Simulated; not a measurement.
The system is NbTe.

```xyz
2
Lattice="3.7030 0.0000 0.0000 -1.8515 3.2069 0.0000 0.0000 0.0000 3.6942" Properties=species:S:1:pos:R:3 pbc="T T T"
Te    1.8515    1.0690    0.0000
Nb    0.0000    0.0000    1.8471
```

The cell comes from a database or a generator and needn't be the stable form of this composition.

```yaml
Program: an electronic-structure code
Task: relaxation of cell and atoms
Functional: RPBE
Dispersion: D3(BJ)
Potentials_or_basis: built-in PAW
Cutoff: "420 eV (not typed: the program's choice for these potentials)"
k_mesh: 8 × 8 × 7
Occupations: fermi-dirac, width 0.05 eV
Spin: no spin polarisation
```

At the start: volume 21.93 Å³/atom.

How do energy, volume and symmetry change on relaxing?

It ends after 9 steps and the volume is 16.62 Å³/atom (-24.2 %); space group P-6m2 (No. 187, to 0.05 Å).

Step by step:
```csv
step,energy change (eV),largest force (eV/Å),volume (Å³)
1,0.0000,0.0000,43.87
2,-0.8819,0.0000,37.87
3,-1.1363,0.0000,34.40
4,-1.2609,0.0000,33.65
5,-1.3518,0.0000,33.18
6,-1.3533,0.0000,33.48
7,-1.3548,0.0000,33.24
8,-1.3548,0.0000,33.25
9,-1.3533,0.0000,33.25
```

Final structure:
```yaml
crystal:
  lattice:
    - [3.11089, 0.00000, 0.00000]
    - [-1.55544, 2.69411, 0.00000]
    - [0.00000, 0.00000, 3.96707]
  atoms:
    - { symbol: Te, position: [0.66667, 0.33333, 0.00000] }
    - { symbol: Nb, position: [0.00000, 0.00000, 0.50000] }
```

Caveat: the volume moved by over 15 %; the plane-wave basis is chosen anew once the cell has moved, so the energies of steps on either side of that aren't comparable; pairwise dispersion overbinds metals, which lowers pressure and volume; the PAW data sets come from PBE, with cores solved anew for the run's functional, which leaves a small shift of forces and pressure.

Time and hardware: the RPBE+D3(BJ) cell relaxation behind this (2 atoms in its input) took 13 s of wall time on 2 threads of Arm Neoverse V2, with a peak memory of 0.35 GiB. The command was `dft run input.yaml --threads 2 --pin off --max-ram 5632MiB --backend cpu --events-out ev --progress --plain --runs-dir out`. The host was shared with other jobs. The program was a development build.
